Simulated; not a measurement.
**Li3Al2: structure types compared**

2 trial structures of Li3Al2 are relaxed, then compared.

Computed with an electronic-structure code (DFT PBE, scalar-relativistic, plane waves, PAW, unless a step's input says otherwise).

### Step 1. Starting point

The structure is trigonal, space group P-3m1 (No. 164). Conventional cell: a = 4.220 Å, b = 4.220 Å, c = 5.096 Å, α = 90.00°, β = 90.00°, γ = 120.00°. Li (site symmetry -3m) is surrounded by 6 Al at 2.54 Å. Li (site symmetry 3m) is surrounded by 5 Al at 2.48 to 2.72 Å and 3 Li at 2.75 Å. Al (site symmetry 3m) is surrounded by 8 Li at 2.48 to 2.72 Å and 3 Al at 2.81 Å.

Structure file:

```
CELL_PARAMETERS angstrom
4.22030 0.00000 0.00000
-2.11015 3.65489 0.00000
0.00000 0.00000 5.09563
ATOMIC_POSITIONS crystal
Li 0.00000 0.00000 0.00000
Li 0.33333 0.66667 0.62500
Li 0.66667 0.33333 0.37500
Al 0.33333 0.66667 0.13800
Al 0.66667 0.33333 0.86200
```

This is candidate A: Ga3Ni2 type (P-3m1, No. 164).

### Step 2. A first look at the start (candidate A)

input.yaml reads:

```yaml
crystal:
  lattice:
    - [4.2203023199, 0.0, 0.0]
    - [-2.1101511599, 3.6548890206, 0.0]
    - [0.0, 0.0, 5.0956258545]
  atoms:
    - { symbol: Li, position: [0.0, 0.0, 0.0] }
    - { symbol: Li, position: [0.3333333333, 0.6666666667, 0.625] }
    - { symbol: Li, position: [0.6666666667, 0.3333333333, 0.375] }
    - { symbol: Al, position: [0.3333333333, 0.6666666667, 0.138] }
    - { symbol: Al, position: [0.6666666667, 0.3333333333, 0.862] }
basis:
  ecutwfc: 420
kpoints:
  mp_grid: { grid: [6, 6, 4] }
hamiltonian:
  xc: pbe
scf:
  occupations: { method: gaussian, width: 0.1 }
  lower_state_search: "off"
output:
  forces: true
  stress: true
  eigenvalues: true
```

Launch:

```bash
> dft run input.yaml --threads 1 --pin off --max-ram 2560MiB --backend cpu --events-out ev --progress --plain --runs-dir out
```

What it wrote, shortened:

```text
Warning: RAYON_NUM_THREADS=1 ignored (pool sized by the plan → 1); use --threads N
[...]
Pseudopotentials: kind: paw
Pseudopotential: Li, paw, valence charge 3, recommended cutoff 420 eV (normal), Li.paw
Pseudopotential: Al, paw, valence charge 3, recommended cutoff 420 eV (normal), Al.paw
Functional definition: PBE
[...]
Crystal: 5 atoms, lattice volume = 78.599 Å³
Basis set: ecut = 420 eV, 1511 PW (Γ), exchange–correlation on 60×60×72 points (8 copies of the dense FFT grid, shifted against one another)
Bands: 13, of which v1, the nominal top of the filled ones, is band 8 counted from 1 (7 counted from 0)
Symmetry: 12 space group operations
Space group: P-3m1 (ITA 164), of the structure as read, at distance tolerance 4.3e-5 Å
[...]
E sigma→0 (E₀):  -1688.877103 eV
Entropy (-TS):   -0.004778 eV (-0.956 meV/atom)
Fermi energy:    3.848311 eV
[...]
--- Forces (eV/Å), atoms counted from 1 ---
  atom   1  Li     0.00000000     0.00000000     0.00000000
  atom   2  Li     0.00000000     0.00000000     0.42774449
  atom   3  Li    -0.00000000    -0.00000000    -0.42774449
  atom   4  Al     0.00000000     0.00000000    -0.77784267
  atom   5  Al    -0.00000000    -0.00000000     0.77784267
[...]
--- Stress (GPa, compression-positive) ---
        6.652395       0.000000       0.000000
        0.000000       6.652395      -0.000000
        0.000000      -0.000000      10.348656
  P = ⅓ Tr σ = 7.8845 GPa (78.845 kbar)
--- Band table (eV; the first three rows and the last of 24) ---
  k-point 0: bands = ["-41.6570", "-41.6426", "-41.6203", "-3.6721", "1.3043", "2.6578", "4.7957", "4.7957", "5.8825", "5.8825", "7.5421", "10.5231", "10.5231"]
[...]
```

It took 0.86 s on 1 thread of Intel Xeon 6975P-C (Granite Rapids), shared host; peak memory 0.35 GiB.

From the probe: pressure 7.9 GPa, largest force 0.78 eV/Å, gap on this mesh none (metal). With stress or forces this large, a rough relaxation on a coarse mesh goes ahead of the careful one.

### Step 3. A loose first relaxation (candidate A)

Edit input.yaml of step 2 so:

```diff
@@ -24 +24,6 @@
   eigenvalues: true
+relax:
+  adjacent_minimum: "off"
+  f_tol: 0.04
+  max_steps: 70
+  cell: { stress_tol: 0.4 }
```

Launch:

```bash
> dft run input.yaml --threads 1 --pin off --max-ram 2560MiB --backend cpu --events-out ev --progress --plain --runs-dir out
```

What it wrote:

```text
Warning: RAYON_NUM_THREADS=1 ignored (pool sized by the plan → 1); use --threads N
Engine: dft, x86_64-unknown-linux-gnu
[... 4 set-up lines as earlier in the session ...]
  parameter kappa = 0.804
  parameter beta = 0.06672455060314922
  exchange = pbe_x(kappa = kappa, mu = beta*pi^2/3)
  correlation = pbe_c(beta = beta)
Crystal: 5 atoms, lattice volume = 78.599 Å³
Basis set: ecut = 420 eV, 1511 PW (Γ), exchange–correlation on 60×60×72 points (8 copies of the dense FFT grid, shifted against one another)
Bands: 13, of which v1, the nominal top of the filled ones, is band 8 counted from 1 (7 counted from 0)
[... 2 set-up lines as earlier in the session ...]
k-points: 24 of 144
Non-local potential: Li, projectors of the file, l = 0: 3, l = 1: 2, l = 2: 1
Non-local potential: Al, projectors of the file, l = 0: 2, l = 1: 2, l = 2: 1
PAW form: soft (Blöchl's): semilocal exchange-correlation on the pseudo side does not see the compensation charge
PAW one-centre angular grid: Li, 110 points (default); XC on 64 Gauss nodes
PAW one-centre angular grid: Al, 110 points (default); XC on 64 Gauss nodes
Initial density: superposition of atomic densities (neutral atoms: chi_scale 0, normalization atom), corrected by the library's trained network
Initial wavefunctions: pseudopotential atomic-orbital guess
Functional: x = pbe(κ = 0.804, μ = 0.2195149727645171), c = pbe(β = 0.06672455060314922)
SCF iter   1: F=—  HF=-1688.880686 eV  |F-HF|=—  |Δ(HF+E_count)|=         —  Δρ=1.42e-3  dr2=3.82e-3  ethr=1.77e-3  ⟨swp⟩=5.8  Hψ=2022  notcnv=0
preconditioner: auto → none  [insulator: Δε(μ)=0.157 eV  Ē_g=6.536 eV  σ=0.100 eV  W_gap=0.66  n_scr=8 (ndim 8)  ℏωp=12.6 eV  f_vac=0.000  D(μ)=0.96/eV (n_scr^D=2)  ε∞_Penn≈4.7]
SCF iter   2: F=—  HF=-1688.879488 eV  |F-HF|=—  |Δ(HF+E_count)|=   1.20e-3  Δρ=5.62e-4  dr2=3.33e-4  ethr=2.55e-5  ⟨swp⟩=1.1  Hψ=512  notcnv=0
SCF iter   3: F=—  HF=-1688.879467 eV  |F-HF|=—  |Δ(HF+E_count)|=   2.11e-5  Δρ=2.18e-4  dr2=5.27e-5  ethr=2.22e-6  ⟨swp⟩=2.0  Hψ=350  notcnv=0
SCF iter   4: F=—  HF=-1688.879490 eV  |F-HF|=—  |Δ(HF+E_count)|=   2.32e-5  Δρ=7.11e-5  dr2=2.92e-6  ethr=3.52e-7  ⟨swp⟩=2.1  Hψ=351  notcnv=0
iter 5 did not close the SCF: its close was put off for the readings that it lacked (scf_convergence_deferred on its scf_iter line)
SCF iter   5: F=-1688.879492 eV  HF=-1688.879492 eV  |F-HF|=5.31e-9  |Δ(HF+E_count)|=   1.39e-6  Δρ=5.59e-6  dr2=2.52e-8  ethr=1.95e-8  ⟨swp⟩=2.3  Hψ=372  notcnv=0
SCF iter   6: F=-1688.879492 eV  HF=-1688.879492 eV  |F-HF|=3.76e-10  |Δ(HF+E_count)|=   1.11e-8  Δρ=7.44e-7  dr2=3.13e-10  ethr=1.68e-10  ⟨swp⟩=5.1  Hψ=1477  notcnv=0
SCF 1 converged in 6 iterations: F = -1688.879492 eV  dr2 = 3.13e-10
relax step   1: F+E_penalty+E_count = -1688.87949176 eV  Δ(F+E_penalty+E_count) = +0.000e0 eV  max|allowed force component| = 7.778e-1 eV/Å  Δτ_max = 0.0000 Å  P = +7.884 GPa  Ω = 78.599 Å³  (6 SCF iters, dr2 threshold 1.00e-7 eV, accepted)
Crystal: 5 atoms, lattice volume = 89.189 Å³
Basis set: ecut = 420 eV, 1751 PW (Γ), exchange–correlation on 60×60×72 points (8 copies of the dense FFT grid, shifted against one another)
Initial density: handed on by an earlier stage of this run
Initial wavefunctions: those handed on with the density
iter 1 solved again at ethr=1.00e-4 eV; its pass at ethr=3.10e-3 eV (dr2=1.50e-2 eV) is discarded
SCF iter   1: F=—  HF=-1689.298519 eV  |F-HF|=—  |Δ(HF+E_count)|=         —  Δρ=2.98e-3  dr2=1.53e-2  ethr=1.00e-4  ⟨swp⟩=1.0  Hψ=2325  notcnv=0
preconditioner: auto → none  [metal: Δε(μ)=0.050 eV  Ē_g=6.205 eV  σ=0.100 eV  W_gap=0.27  n_scr=8 (ndim 8)  ℏωp=11.8 eV  f_vac=0.000  D(μ)=1.51/eV (n_scr^D=8)]
SCF iter   2: F=—  HF=-1689.293634 eV  |F-HF|=—  |Δ(HF+E_count)|=   4.89e-3  Δρ=1.31e-3  dr2=2.61e-3  ethr=1.00e-4  ⟨swp⟩=2.2  Hψ=371  notcnv=0
SCF iter   3: F=—  HF=-1689.292774 eV  |F-HF|=—  |Δ(HF+E_count)|=   8.60e-4  Δρ=5.79e-4  dr2=5.17e-4  ethr=1.74e-5  ⟨swp⟩=2.0  Hψ=364  notcnv=0
SCF iter   4: F=—  HF=-1689.292606 eV  |F-HF|=—  |Δ(HF+E_count)|=   1.68e-4  Δρ=8.59e-5  dr2=7.78e-6  ethr=3.45e-6  ⟨swp⟩=2.2  Hψ=379  notcnv=0
SCF iter   5: F=—  HF=-1689.292522 eV  |F-HF|=—  |Δ(HF+E_count)|=   8.43e-5  Δρ=1.16e-5  dr2=1.50e-7  ethr=3.33e-9  ⟨swp⟩=4.0  Hψ=1649  notcnv=0
SCF iter   6: F=-1689.292522 eV  HF=-1689.292522 eV  |F-HF|=2.51e-9  |Δ(HF+E_count)|=   6.18e-8  Δρ=1.19e-6  dr2=3.91e-9  ethr=1.00e-9  ⟨swp⟩=2.1  Hψ=945  notcnv=0
SCF 2 converged in 6 iterations: F = -1689.292522 eV  dr2 = 3.91e-9
relax step   2: F+E_penalty+E_count = -1689.29252158 eV  Δ(F+E_penalty+E_count) = -4.130e-1 eV  max|allowed force component| = 9.409e-2 eV/Å  Δτ_max = 0.1059 Å  P = +2.181 GPa  Ω = 89.189 Å³  energy of the carried Pulay correction = -1.779e-3 eV  (6 SCF iters, dr2 threshold 5.00e-7 eV, accepted)
Crystal: 5 atoms, lattice volume = 93.597 Å³
Basis set: ecut = 420 eV, 1849 PW (Γ), exchange–correlation on 60×60×72 points (8 copies of the dense FFT grid, shifted against one another)
iter 1 solved again at ethr=1.20e-5 eV; its pass at ethr=3.10e-3 eV (dr2=1.80e-3 eV) is discarded
SCF iter   1: F=—  HF=-1689.342115 eV  |F-HF|=—  |Δ(HF+E_count)|=         —  Δρ=1.01e-3  dr2=1.84e-3  ethr=1.20e-5  ⟨swp⟩=2.3  Hψ=2454  notcnv=0
preconditioner: auto → Kerker (q_TF=auto, 2.011 Å⁻¹)  [metal: Δε(μ)=0.027 eV  Ē_g=6.055 eV  σ=0.100 eV  W_gap=0.15  n_scr=20 (ndim 8)  ℏωp=11.5 eV  f_vac=0.000  D(μ)=1.58/eV (n_scr^D=8)]
SCF iter   2: F=—  HF=-1689.341532 eV  |F-HF|=—  |Δ(HF+E_count)|=   5.83e-4  Δρ=6.74e-4  dr2=8.67e-4  ethr=1.20e-5  ⟨swp⟩=1.0  Hψ=312  notcnv=0
SCF iter   3: F=—  HF=-1689.341272 eV  |F-HF|=—  |Δ(HF+E_count)|=   2.60e-4  Δρ=1.10e-4  dr2=2.78e-5  ethr=5.78e-6  ⟨swp⟩=2.5  Hψ=405  notcnv=0
SCF iter   4: F=—  HF=-1689.341128 eV  |F-HF|=—  |Δ(HF+E_count)|=   1.44e-4  Δρ=4.10e-5  dr2=4.25e-6  ethr=1.85e-7  ⟨swp⟩=2.2  Hψ=471  notcnv=0
SCF iter   5: F=-1689.341129 eV  HF=-1689.341129 eV  |F-HF|=3.75e-8  |Δ(HF+E_count)|=   7.27e-7  Δρ=8.77e-6  dr2=2.00e-7  ethr=3.33e-9  ⟨swp⟩=3.6  Hψ=1293  notcnv=0
SCF 3 converged in 5 iterations: F = -1689.341129 eV  dr2 = 2.00e-7
relax step   3: F+E_penalty+E_count = -1689.34112869 eV  Δ(F+E_penalty+E_count) = -4.861e-2 eV  max|allowed force component| = 3.351e-2 eV/Å  Δτ_max = 0.0277 Å  P = +0.518 GPa  Ω = 93.597 Å³  energy of the carried Pulay correction = -2.455e-3 eV  (5 SCF iters, dr2 threshold 5.00e-7 eV, accepted)
Crystal: 5 atoms, lattice volume = 95.430 Å³
Basis set: ecut = 420 eV, 1873 PW (Γ), exchange–correlation on 60×60×72 points (8 copies of the dense FFT grid, shifted against one another)
iter 1 solved again at ethr=2.49e-5 eV; its pass at ethr=3.10e-3 eV (dr2=3.73e-3 eV) is discarded
SCF iter   1: F=—  HF=-1689.347210 eV  |F-HF|=—  |Δ(HF+E_count)|=         —  Δρ=9.29e-4  dr2=3.87e-3  ethr=2.49e-5  ⟨swp⟩=2.0  Hψ=2216  notcnv=0
preconditioner: auto → Kerker (q_TF=auto, 2.004 Å⁻¹)  [metal: Δε(μ)=0.018 eV  Ē_g=6.008 eV  σ=0.100 eV  W_gap=0.10  n_scr=20 (ndim 8)  ℏωp=11.4 eV  f_vac=0.000  D(μ)=1.64/eV (n_scr^D=8)]
SCF iter   2: F=—  HF=-1689.346525 eV  |F-HF|=—  |Δ(HF+E_count)|=   6.85e-4  Δρ=5.71e-4  dr2=1.50e-3  ethr=2.49e-5  ⟨swp⟩=1.0  Hψ=312  notcnv=0
SCF iter   3: F=—  HF=-1689.346147 eV  |F-HF|=—  |Δ(HF+E_count)|=   3.78e-4  Δρ=1.00e-4  dr2=1.94e-5  ethr=9.99e-6  ⟨swp⟩=2.1  Hψ=369  notcnv=0
SCF iter   4: F=—  HF=-1689.346011 eV  |F-HF|=—  |Δ(HF+E_count)|=   1.36e-4  Δρ=2.54e-5  dr2=1.09e-6  ethr=1.30e-7  ⟨swp⟩=2.7  Hψ=493  notcnv=0
SCF iter   5: F=-1689.346011 eV  HF=-1689.346011 eV  |F-HF|=2.16e-8  |Δ(HF+E_count)|=   2.72e-7  Δρ=1.03e-5  dr2=2.17e-7  ethr=3.33e-9  ⟨swp⟩=6.1  Hψ=1706  notcnv=0
SCF 4 converged in 5 iterations: F = -1689.346011 eV  dr2 = 2.17e-7
relax step   4: F+E_penalty+E_count = -1689.34601054 eV  Δ(F+E_penalty+E_count) = -4.882e-3 eV  max|allowed force component| = 2.352e-2 eV/Å  Δτ_max = 0.0194 Å  P = +0.003 GPa  Ω = 95.430 Å³  energy of the carried Pulay correction = -2.726e-3 eV  (5 SCF iters, dr2 threshold 5.00e-7 eV, accepted)
Basis set: ecut = 420 eV, 1873 PW (Γ), exchange–correlation on 60×60×80 points (8 copies of the dense FFT grid, shifted against one another)
Initial wavefunctions: pseudopotential atomic-orbital guess (no wavefunctions were taken with the density)
iter 1 solved again at ethr=8.35e-8 eV; its pass at ethr=3.10e-3 eV (dr2=1.25e-5 eV) is discarded
SCF iter   1: F=—  HF=-1689.351771 eV  |F-HF|=—  |Δ(HF+E_count)|=         —  Δρ=4.59e-4  dr2=9.09e-6  ethr=8.35e-8  ⟨swp⟩=2.8  Hψ=2833  notcnv=0
preconditioner: auto → Kerker (q_TF=auto, 2.004 Å⁻¹)  [metal: Δε(μ)=0.010 eV  Ē_g=6.002 eV  σ=0.100 eV  W_gap=0.05  n_scr=20 (ndim 8)  ℏωp=11.4 eV  f_vac=0.000  D(μ)=1.68/eV (n_scr^D=8)]
SCF iter   2: F=—  HF=-1689.353145 eV  |F-HF|=—  |Δ(HF+E_count)|=   1.37e-3  Δρ=2.33e-4  dr2=1.86e-6  ethr=6.06e-8  ⟨swp⟩=2.2  Hψ=437  notcnv=0
SCF iter   3: F=—  HF=-1689.353639 eV  |F-HF|=—  |Δ(HF+E_count)|=   4.94e-4  Δρ=2.04e-5  dr2=1.03e-7  ethr=1.24e-8  ⟨swp⟩=2.0  Hψ=491  notcnv=0
SCF iter   4: F=—  HF=-1689.353642 eV  |F-HF|=—  |Δ(HF+E_count)|=   3.23e-6  Δρ=3.22e-6  dr2=3.11e-8  ethr=6.86e-10  ⟨swp⟩=2.4  Hψ=454  notcnv=0
SCF iter   5: F=—  HF=-1689.353642 eV  |F-HF|=—  |Δ(HF+E_count)|=   1.62e-9  Δρ=1.20e-6  dr2=4.75e-9  ethr=2.07e-10  ⟨swp⟩=1.0  Hψ=312  notcnv=0
SCF iter   6: F=-1689.353642 eV  HF=-1689.353642 eV  |F-HF|=7.23e-11  |Δ(HF+E_count)|=  5.52e-10  Δρ=4.08e-7  dr2=5.50e-10  ethr=2.13e-11  ⟨swp⟩=4.0  Hψ=861  notcnv=0
SCF 5 converged in 6 iterations: F = -1689.353642 eV  dr2 = 5.50e-10
relax step   5: F+E_penalty+E_count = -1689.35364195 eV  Δ(F+E_penalty+E_count) = -7.631e-3 eV  max|allowed force component| = 2.357e-2 eV/Å  Δτ_max = 0.0000 Å  P = +0.101 GPa  Ω = 95.430 Å³  stress off target by 1.91e-1 GPa  SCF on the basis re-selected at this cell (its energy is not comparable with the rows above)  (6 SCF iters)
basis re-selected at this cell: Δ(F+E_penalty+E_count) = -7.631e-3 eV, ΔP = +0.098 GPa vs the last step (what re-selecting the basis moved, of the pressure what is left beyond the Pulay correction that the steps carried, after the strain that the cell walked since its last selection, with what the two solves' SCF thresholds leave and, on support functions, any second-order correction that the steps lacked; it is no measure of the basis error at this ecutwfc). The dense FFT grid was sized anew with the basis: this SCF ran on 30×30×40 points, the steps before it on 30×30×36, so part of this shift can come from that change (see relax.cell in the input reference). This SCF's stress stands 1.91e-1 GPa from its target on what of the cell is left free (relax.cell.stress_tol is 4.00e-1 GPa) and its largest allowed force component is 2.36e-2 eV/Å (relax.f_tol is 4.00e-2 eV/Å): within both
SCF converged after 6 iterations
Free energy (F): -1689.353642 eV
Harris-Foulkes:  -1689.353642 eV  (|F-HF|=7.23e-11)
Internal energy: -1689.345246 eV  (E = F + TS)
E sigma→0 (E₀):  -1689.349444 eV
Entropy (-TS):   -0.008396 eV (-1.679 meV/atom)
Fermi energy:    2.755515 eV
--- Per-component energies (eV) ---
  E_band       = -259.285484
  E_kinetic    = 107.581953
  E_local      = -407.758415  (includes V_loc(G=0)·N_el)
  E_nonlocal   = -77.975297
  E_hartree    = 130.142561
  E_xc         = -108.888768
  E_vxc        = -95.741073  (∫ρ·V_xc dr)
  E_paw        = -998.050515  (= ΣΔE_a)
  E_vpaw       = -45.677927  (= ΣTr[D̂ρ^β])
  E_aug_tail   = 0.000039  (compensation charges beyond the density's cutoff)
  E_ewald      = -334.396803
  E_smearing   = -0.008396  (= −TS)
  E_closure    = -0.000000  (closes the sum)
  Σ components = -1689.353642   (vs F -1689.353642, Δ=0.00e0)
--- Forces (eV/Å), atoms counted from 1 ---
  atom   1  Li    -0.00000000     0.00000000     0.00000000
  atom   2  Li    -0.00000000    -0.00000000    -0.02357136
  atom   3  Li     0.00000000     0.00000000     0.02357136
  atom   4  Al     0.00000000    -0.00000000     0.00399190
  atom   5  Al     0.00000000     0.00000000    -0.00399190
  max |Σ_I F_I| component: 1.13e-17 eV/Å
--- Stress (GPa, compression-positive) ---
        0.190549       0.000000      -0.000000
        0.000000       0.190549       0.000000
       -0.000000       0.000000      -0.079216
  P = ⅓ Tr σ = 0.1006 GPa (1.006 kbar)
--- Band table (eV; the first three rows and the last of 24) ---
  k-point 0: bands = ["-43.2774", "-43.2635", "-42.9847", "-4.4308", "0.2941", "1.7735", "3.4940", "3.4940", "4.5877", "4.5877", "5.3872", "8.8242", "8.8242"]
  k-point 1: bands = ["-43.2774", "-43.2635", "-42.9847", "-4.3587", "-0.5593", "3.2401", "3.6288", "3.6288", "4.6716", "4.6716", "5.3389", "7.3084", "7.3084"]
  k-point 2: bands = ["-43.2773", "-43.2636", "-42.9847", "-4.2781", "-1.0572", "3.7944", "3.7944", "4.7626", "4.7626", "5.0462", "5.3139", "6.6137", "6.6137"]
  k-point 23: bands = ["-43.2703", "-43.2703", "-42.9846", "-2.0409", "-2.0409", "0.7429", "1.7130", "1.7130", "2.4708", "7.9630", "7.9630", "8.6072", "8.6072"]
--- Relaxed structure (4 steps of the walk, 4 accepted, 1 SCFs on fresh bases) ---
  F+E_penalty+E_count = -1689.35364195 eV   max|allowed force component| = 2.357e-2 eV/Å   (the final SCF, on the basis selected at the relaxed cell)
  cell:  # Å, volume = 95.4297 Å³
    - [4.440272471887112, -3.037213557976237e-11, 2.755960358505639e-28]
    - [-2.220136235917253, 3.8453887603941492, -2.7559956196966605e-28]
    - [3.327639763891553e-28, -1.9212641948952978e-28, 5.588996355961042]
  atoms:
    - { symbol: Li, position: [-6.5846975775952034e-34, 2.072655121652264e-34, -8.636168555094445e-78] }
    - { symbol: Li, position: [0.33333333333333337, 0.6666666666666669, 0.6298609232876377] }
    - { symbol: Li, position: [0.6666666666666666, 0.33333333333333337, 0.37013907671236235] }
    - { symbol: Al, position: [0.33333333333333337, 0.6666666666666669, 0.10970645129691398] }
    - { symbol: Al, position: [0.6666666666666666, 0.33333333333333337, 0.8902935487030861] }
```

Wall time 4.8 s (1 thread of Intel Xeon 6975P-C (Granite Rapids), shared host); peak memory 0.38 GiB.

Step by step:

```csv
step,energy from step 1 (eV/cell),largest force component (eV/Å),pressure (GPa),volume (Å³)
1,0.0000,0.7778,7.88,78.60
2,-0.4130,0.0941,2.18,89.19
3,-0.4616,0.0335,0.52,93.60
4,-0.4665,0.0235,0.00,95.43
5,-0.4742,0.0236,0.10,95.43
```

Step 1 is the start. Step 5 repeats the geometry before it on a plane-wave basis chosen anew for that cell, so its energy need not be comparable with the rows above.

|  | before | after | change |
| --- | --- | --- | --- |
| a (Å) | 4.220 | 4.440 | +5.2 % |
| b (Å) | 4.220 | 4.440 | +5.2 % |
| c (Å) | 5.096 | 5.589 | +9.7 % |
| volume (Å³/atom) | 15.72 | 19.09 | +21.4 % |
| shortest distance (Å) | 2.482 | 2.636 | +6.2 % |
| space group (0.01 Å) | P-3m1 | P-3m1 | same |

The run keeps the 12 symmetry operations of the start, so it could not have lowered the symmetry.

(Continued in part 2 of 4.)
